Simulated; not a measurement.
# BaCd2P2: shifting one sublattice

The task, for BaCd2P2: measure how stiffly every Cd atom is held.

Program: an electronic-structure code. Level of theory: DFT LDA, scalar-relativistic, plane waves, PAW. These are calculated values, not measurements.

## 1. The system as given

Symmetry: P-3m1, No. 164, trigonal system. The conventional cell has a = 4.437 Å, b = 4.437 Å, c = 7.615 Å, α = 90.00°, β = 90.00°, γ = 120.00°. Ba (site symmetry -3m) has 6 P at 3.28 Å as nearest neighbours. Around Cd (site symmetry 3m) lie 4 P at 2.68 to 2.76 Å. Around P (site symmetry 3m) lie 4 Cd at 2.68 to 2.76 Å and 3 Ba at 3.28 Å.

Coordinates:

```cif
data_structure
_symmetry_space_group_name_H-M 'P-3m1'
_symmetry_Int_Tables_number 164
_cell_length_a 4.4372
_cell_length_b 4.4372
_cell_length_c 7.6149
_cell_angle_alpha 90.000
_cell_angle_beta 90.000
_cell_angle_gamma 120.000
_cell_volume 129.84
loop_
_atom_site_label
_atom_site_type_symbol
_atom_site_symmetry_multiplicity
_atom_site_Wyckoff_symbol
_atom_site_fract_x
_atom_site_fract_y
_atom_site_fract_z
_atom_site_occupancy
Ba1 Ba 1 a 0.00000 0.00000 0.00000 1
Cd1 Cd 2 d 0.66667 0.33333 0.36969 1
P1 P 2 d 0.66667 0.33333 0.73157 1
```

Source of the structure: the Materials Project (structure only).

## 2. A first look at the start

Input file input.yaml:

```yaml
crystal:
  lattice:
    - [4.4372007001, 0.0, 0.0]
    - [-2.2186003501, 3.842728528, 0.0]
    - [0.0, 0.0, 7.61485279]
  atoms:
    - { symbol: Ba, position: [0.0, 0.0, 0.0] }
    - { symbol: Cd, position: [0.66666667, 0.33333333, 0.36968804] }
    - { symbol: Cd, position: [0.33333333, 0.66666667, 0.63031196] }
    - { symbol: P, position: [0.66666667, 0.33333333, 0.73157145] }
    - { symbol: P, position: [0.33333333, 0.66666667, 0.26842855] }
basis:
  ecutwfc: 420
kpoints:
  mp_grid: { grid: [6, 6, 4] }
hamiltonian:
  xc: lda
scf:
  occupations: { method: gaussian, width: 0.1 }
output:
  forces: true
  stress: true
  eigenvalues: true
```

Started as:

```console
> dft run input.yaml --threads 1 --pin off --max-ram 1228MiB --backend cpu --events-out ev --progress --plain --runs-dir out
```

Log, shortened:

```text
Warning: RAYON_NUM_THREADS=1 ignored (pool sized by the plan → 1); use --threads N
[...]
Pseudopotentials: kind: paw
Pseudopotential: Ba, paw, valence charge 10, recommended cutoff 420 eV (normal), Ba.paw
Pseudopotential: Cd, paw, valence charge 20, recommended cutoff 420 eV (normal), Cd.paw
Pseudopotential: P, paw, valence charge 5, recommended cutoff 420 eV (normal), P.paw
Functional definition: SPW92
[...]
Crystal: 5 atoms, lattice volume = 129.841 Å³
Basis set: ecut = 420 eV, 2551 PW (Γ)
Bands: 36, of which v1, the nominal top of the filled ones, is band 30 counted from 1 (29 counted from 0)
Symmetry: 12 space group operations
Space group: P-3m1 (ITA 164), of the structure as read, at distance tolerance 5.1e-5 Å
k-points: 24 of 144
[...]
SCF iter   1: F=—  HF=-23470.310871 eV  |F-HF|=—  |Δ(HF+E_count)|=         —  Δρ=7.37e-3  dr2=7.34e-2  ethr=1.77e-3  ⟨swp⟩=8.1  Hψ=4155  notcnv=0
[...]
SCF iter   7: F=-23470.286052 eV  HF=-23470.286052 eV  |F-HF|=9.77e-9  |Δ(HF+E_count)|=   3.61e-8  Δρ=5.54e-6  dr2=7.22e-8  ethr=1.67e-10  ⟨swp⟩=10.3  Hψ=5357  notcnv=0
[...]
SCF converged after 7 iterations
Free energy (F): -23470.286052 eV
[...]
E sigma→0 (E₀):  -23470.286052 eV
Entropy (-TS):   -0.000001 eV (-0.000 meV/atom)
Fermi energy:    9.226709 eV
[...]
--- Forces (eV/Å), atoms counted from 1 ---
  atom   1  Ba     0.00000000     0.00000000     0.00000000
  atom   2  Cd     0.00000000    -0.00000000    -0.00107424
  atom   3  Cd    -0.00000000     0.00000000     0.00107424
  atom   4  P      0.00000000    -0.00000000    -0.05147587
  atom   5  P     -0.00000000     0.00000000     0.05147587
[...]
--- Stress (GPa, compression-positive) ---
       -4.423892      -0.000000       0.000000
       -0.000000      -4.423892      -0.000000
        0.000000      -0.000000      -4.441867
  P = ⅓ Tr σ = -4.4299 GPa (-44.299 kbar)
--- Band table (eV; the first three rows and the last of 24) ---
[...]
```

Wall time 3.7 s (1 thread of an x86-64 CPU, shared host); peak memory 0.46 GiB.

The cell is taken as given, not relaxed at this level.

## 3. The undisturbed cell

Input file input.yaml:

```yaml
crystal:
  lattice:
    - [4.4372007001, 0.0, 0.0]
    - [-2.2186003501, 3.842728528, 0.0]
    - [0.0, 0.0, 7.61485279]
  atoms:
    - { symbol: Ba, position: [0.0, 0.0, 0.0] }
    - { symbol: Cd, position: [0.6666666667, 0.3333333333, 0.36968804] }
    - { symbol: Cd, position: [0.3333333333, 0.6666666667, 0.63031196] }
    - { symbol: P, position: [0.6666666667, 0.3333333333, 0.73157145] }
    - { symbol: P, position: [0.3333333333, 0.6666666667, 0.26842855] }
basis:
  ecutwfc: 420
kpoints:
  mp_grid: { grid: [9, 9, 6] }
hamiltonian:
  xc: lda
scf:
  occupations: { method: gaussian, width: 0.05 }
output:
  forces: true
  stress: true
  eigenvalues: true
```

Started as:

```console
> dft run input.yaml --threads 1 --pin off --max-ram 1228MiB --backend cpu --events-out ev --progress --plain --runs-dir out
```

Log, shortened:

```text
Warning: RAYON_NUM_THREADS=1 ignored (pool sized by the plan → 1); use --threads N
[...]
[... 5 set-up lines as earlier in the session ...]
[...]
Crystal: 5 atoms, lattice volume = 129.841 Å³
Basis set: ecut = 420 eV, 2551 PW (Γ)
Bands: 36, of which v1, the nominal top of the filled ones, is band 30 counted from 1 (29 counted from 0)
[... 2 set-up lines as earlier in the session ...]
k-points: 62 of 486
[...]
SCF iter   1: F=—  HF=-23470.322993 eV  |F-HF|=—  |Δ(HF+E_count)|=         —  Δρ=7.48e-3  dr2=7.74e-2  ethr=1.77e-3  ⟨swp⟩=9.1  Hψ=11031  notcnv=0  defer=1
[...]
SCF iter   7: F=-23470.297135 eV  HF=-23470.297135 eV  |F-HF|=9.31e-9  |Δ(HF+E_count)|=   1.33e-8  Δρ=5.56e-6  dr2=7.42e-8  ethr=1.67e-10  ⟨swp⟩=10.6  Hψ=13854  notcnv=0
[...]
SCF converged after 7 iterations
Free energy (F): -23470.297135 eV
[...]
E sigma→0 (E₀):  -23470.297135 eV
Fermi energy:    9.224435 eV
[...]
--- Forces (eV/Å), atoms counted from 1 ---
  atom   1  Ba     0.00000000    -0.00000000     0.00000000
  atom   2  Cd     0.00000000    -0.00000000    -0.00440273
  atom   3  Cd    -0.00000000     0.00000000     0.00440273
  atom   4  P      0.00000000    -0.00000000    -0.05579986
  atom   5  P     -0.00000000     0.00000000     0.05579986
[...]
--- Stress (GPa, compression-positive) ---
       -4.421946      -0.000000       0.000000
       -0.000000      -4.421946      -0.000000
        0.000000      -0.000000      -4.425513
  P = ⅓ Tr σ = -4.4231 GPa (-44.231 kbar)
--- Band table (eV; the first three rows and the last of 62) ---
[...]
```

It took 9.4 s on 1 thread of an x86-64 CPU, shared host; peak memory 0.55 GiB.

Reference values: F = -23470.2971 eV; pressure -4.42 GPa; largest force 0.056 eV/Å; gap on the mesh 0.54 eV.

## 4. The scan: shifting one sublattice

Every Cd atom is moved by x along the Cartesian unit vector (0.000, -0.958, -0.288); the cell and all other atoms stay fixed. Forces below are components along that vector, summed over the moved atoms.

## 5. Point x = -0.500 Å

input.yaml, as its differences from that of step 3:

```diff
@@ -7,4 +7,4 @@
     - { symbol: Ba, position: [0.0, 0.0, 0.0] }
-    - { symbol: Cd, position: [0.6666666667, 0.3333333333, 0.36968804] }
-    - { symbol: Cd, position: [0.3333333333, 0.6666666667, 0.63031196] }
+    - { symbol: Cd, position: [0.7289639098, 0.4579278196, 0.3886126012] }
+    - { symbol: Cd, position: [0.3956305765, 0.791261153, 0.6492365212] }
     - { symbol: P, position: [0.6666666667, 0.3333333333, 0.73157145] }
```

Started as:

```console
> dft run input.yaml --threads 1 --pin off --max-ram 1228MiB --backend cpu --events-out ev --progress --plain --runs-dir out
```

Log, shortened:

```text
Warning: RAYON_NUM_THREADS=1 ignored (pool sized by the plan → 1); use --threads N
[...]
[... 5 set-up lines as earlier in the session ...]
[...]
Crystal: 5 atoms, lattice volume = 129.841 Å³
Basis set: ecut = 420 eV, 2551 PW (Γ)
Bands: 36, of which v1, the nominal top of the filled ones, is band 30 counted from 1 (29 counted from 0)
Symmetry: 2 space group operations
Space group: Cm (ITA 8), of the structure as read, at distance tolerance 5.1e-5 Å
k-points: 140 of 486 (time reversal used)
[...]
SCF iter   1: F=—  HF=-23469.334898 eV  |F-HF|=—  |Δ(HF+E_count)|=         —  Δρ=7.51e-3  dr2=7.51e-2  ethr=1.77e-3  ⟨swp⟩=9.4  Hψ=25961  notcnv=0  defer=1
[...]
SCF iter   7: F=-23469.309369 eV  HF=-23469.309369 eV  |F-HF|=8.13e-9  |Δ(HF+E_count)|=   2.72e-8  Δρ=5.61e-6  dr2=6.30e-8  ethr=1.67e-10  ⟨swp⟩=8.6  Hψ=28551  notcnv=0
[...]
SCF converged after 7 iterations
Free energy (F): -23469.309369 eV
[...]
E sigma→0 (E₀):  -23469.309369 eV
Fermi energy:    9.190939 eV
[...]
--- Forces (eV/Å), atoms counted from 1 ---
  atom   1  Ba    -0.00000000     0.11057771     0.53129920
  atom   2  Cd     0.00000000    -0.54028785    -0.15539006
  atom   3  Cd     0.00000000    -4.16269949    -1.59415178
  atom   4  P     -0.00000000     4.02728133     1.20851351
  atom   5  P     -0.00000000     0.56516292     0.00980031
[...]
--- Stress (GPa, compression-positive) ---
       -3.576351      -0.000000      -0.000000
       -0.000000       4.679095       2.483075
       -0.000000       2.483075      -2.945245
  P = ⅓ Tr σ = -0.6142 GPa (-6.142 kbar)
--- Band table (eV; the first three rows and the last of 140) ---
[...]
```

Wall time 35 s (1 thread of an x86-64 CPU, shared host); peak memory 0.73 GiB.

## 6. At x = 0.375 Å

input.yaml, as its differences from that of step 5:

```diff
@@ -7,4 +7,4 @@
     - { symbol: Ba, position: [0.0, 0.0, 0.0] }
-    - { symbol: Cd, position: [0.7289639098, 0.4579278196, 0.3886126012] }
-    - { symbol: Cd, position: [0.3956305765, 0.791261153, 0.6492365212] }
+    - { symbol: Cd, position: [0.6199437343, 0.2398874686, 0.3554946191] }
+    - { symbol: Cd, position: [0.286610401, 0.5732208019, 0.6161185391] }
     - { symbol: P, position: [0.6666666667, 0.3333333333, 0.73157145] }
```

Started as:

```console
> dft run input.yaml --threads 1 --pin off --max-ram 1228MiB --backend cpu --events-out ev --progress --plain --runs-dir out
```

Log, shortened:

```text
Warning: RAYON_NUM_THREADS=1 ignored (pool sized by the plan → 1); use --threads N
[...]
[... 5 set-up lines as earlier in the session ...]
[...]
Crystal: 5 atoms, lattice volume = 129.841 Å³
Basis set: ecut = 420 eV, 2551 PW (Γ)
Bands: 36, of which v1, the nominal top of the filled ones, is band 30 counted from 1 (29 counted from 0)
[... 2 set-up lines as earlier in the session ...]
k-points: 140 of 486 (time reversal used)
[...]
SCF iter   1: F=—  HF=-23469.829446 eV  |F-HF|=—  |Δ(HF+E_count)|=         —  Δρ=7.51e-3  dr2=7.54e-2  ethr=1.77e-3  ⟨swp⟩=9.4  Hψ=25496  notcnv=0  defer=1
[...]
SCF iter   7: F=-23469.803920 eV  HF=-23469.803920 eV  |F-HF|=1.13e-8  |Δ(HF+E_count)|=   4.47e-8  Δρ=5.58e-6  dr2=6.46e-8  ethr=1.67e-10  ⟨swp⟩=8.8  Hψ=28359  notcnv=0
[...]
SCF converged after 7 iterations
Free energy (F): -23469.803920 eV
[...]
E sigma→0 (E₀):  -23469.803920 eV
Fermi energy:    9.201094 eV
[...]
--- Forces (eV/Å), atoms counted from 1 ---
  atom   1  Ba     0.00000000    -0.08431274    -0.40234197
  atom   2  Cd    -0.00000000     2.34187325     0.92642875
  atom   3  Cd    -0.00000000     0.50216334     0.17578507
  atom   4  P      0.00000000    -0.51272311    -0.06663660
  atom   5  P      0.00000000    -2.24702795    -0.63328625
[...]
--- Stress (GPa, compression-positive) ---
       -3.934212      -0.000000      -0.000000
       -0.000000       0.336872       1.284292
       -0.000000       1.284291      -3.628080
  P = ⅓ Tr σ = -2.4085 GPa (-24.085 kbar)
--- Band table (eV; the first three rows and the last of 140) ---
[...]
```

Run time: 33 s. Hardware: 1 thread of an x86-64 CPU, shared host; peak memory 0.74 GiB.

## 7. At x = -0.250 Å

input.yaml, as its differences from that of step 6:

```diff
@@ -7,4 +7,4 @@
     - { symbol: Ba, position: [0.0, 0.0, 0.0] }
-    - { symbol: Cd, position: [0.6199437343, 0.2398874686, 0.3554946191] }
-    - { symbol: Cd, position: [0.286610401, 0.5732208019, 0.6161185391] }
+    - { symbol: Cd, position: [0.6978152882, 0.3956305765, 0.3791503206] }
+    - { symbol: Cd, position: [0.3644819549, 0.7289639098, 0.6397742406] }
     - { symbol: P, position: [0.6666666667, 0.3333333333, 0.73157145] }
```

Started as:

```console
> dft run input.yaml --threads 1 --pin off --max-ram 1228MiB --backend cpu --events-out ev --progress --plain --runs-dir out
```

Log, shortened:

```text
Warning: RAYON_NUM_THREADS=1 ignored (pool sized by the plan → 1); use --threads N
[...]
[... 5 set-up lines as earlier in the session ...]
[...]
Crystal: 5 atoms, lattice volume = 129.841 Å³
Basis set: ecut = 420 eV, 2551 PW (Γ)
Bands: 36, of which v1, the nominal top of the filled ones, is band 30 counted from 1 (29 counted from 0)
[... 2 set-up lines as earlier in the session ...]
k-points: 140 of 486 (time reversal used)
[...]
SCF iter   1: F=—  HF=-23470.122151 eV  |F-HF|=—  |Δ(HF+E_count)|=         —  Δρ=7.50e-3  dr2=7.63e-2  ethr=1.77e-3  ⟨swp⟩=9.4  Hψ=25256  notcnv=0
[...]
SCF iter   7: F=-23470.096399 eV  HF=-23470.096399 eV  |F-HF|=1.19e-8  |Δ(HF+E_count)|=   5.70e-8  Δρ=5.61e-6  dr2=7.01e-8  ethr=1.67e-10  ⟨swp⟩=8.8  Hψ=28668  notcnv=0
[...]
SCF converged after 7 iterations
Free energy (F): -23470.096399 eV
[...]
E sigma→0 (E₀):  -23470.096399 eV
Fermi energy:    9.213247 eV
[...]
--- Forces (eV/Å), atoms counted from 1 ---
  atom   1  Ba    -0.00000000     0.05664363     0.27073140
  atom   2  Cd     0.00000000    -0.42088117    -0.16608811
  atom   3  Cd     0.00000000    -1.18192435    -0.47913288
  atom   4  P     -0.00000000     1.12753986     0.27352825
  atom   5  P     -0.00000000     0.41864066     0.10099530
[...]
--- Stress (GPa, compression-positive) ---
       -4.202024      -0.000000      -0.000000
       -0.000000      -2.413570       0.538334
       -0.000000       0.538334      -4.082674
  P = ⅓ Tr σ = -3.5661 GPa (-35.661 kbar)
--- Band table (eV; the first three rows and the last of 140) ---
[...]
```

Run time: 34 s. Hardware: 1 thread of an x86-64 CPU, shared host; peak memory 0.74 GiB.

## 8. The scan collected

The scan, with free energies counted from the undisturbed cell:

```
 x (Å)  ΔE (meV/cell)  force on the moved atoms (eV/Å)  pressure (GPa)  gap on the mesh (eV)
-0.500          987.8                            5.008            -0.6                  0.43
-0.250          200.7                            1.721            -3.6                  0.52
 0.000            0.0                            0.000            -4.4                  0.54
 0.375          493.2                           -3.041            -2.4                  0.48
```

## 9. Results

| quantity | value |
| --- | --- |
| force constant along x, from the points at -0.250, 0 and 0.375 Å | 7.37 eV/Å² for the 2 moved atoms together |

**Reading.** The step of 0.38 Å is wide, so anharmonic terms mix in. No sampled point lies below the undisturbed cell. The gap on the mesh stays between 0.43 and 0.54 eV.
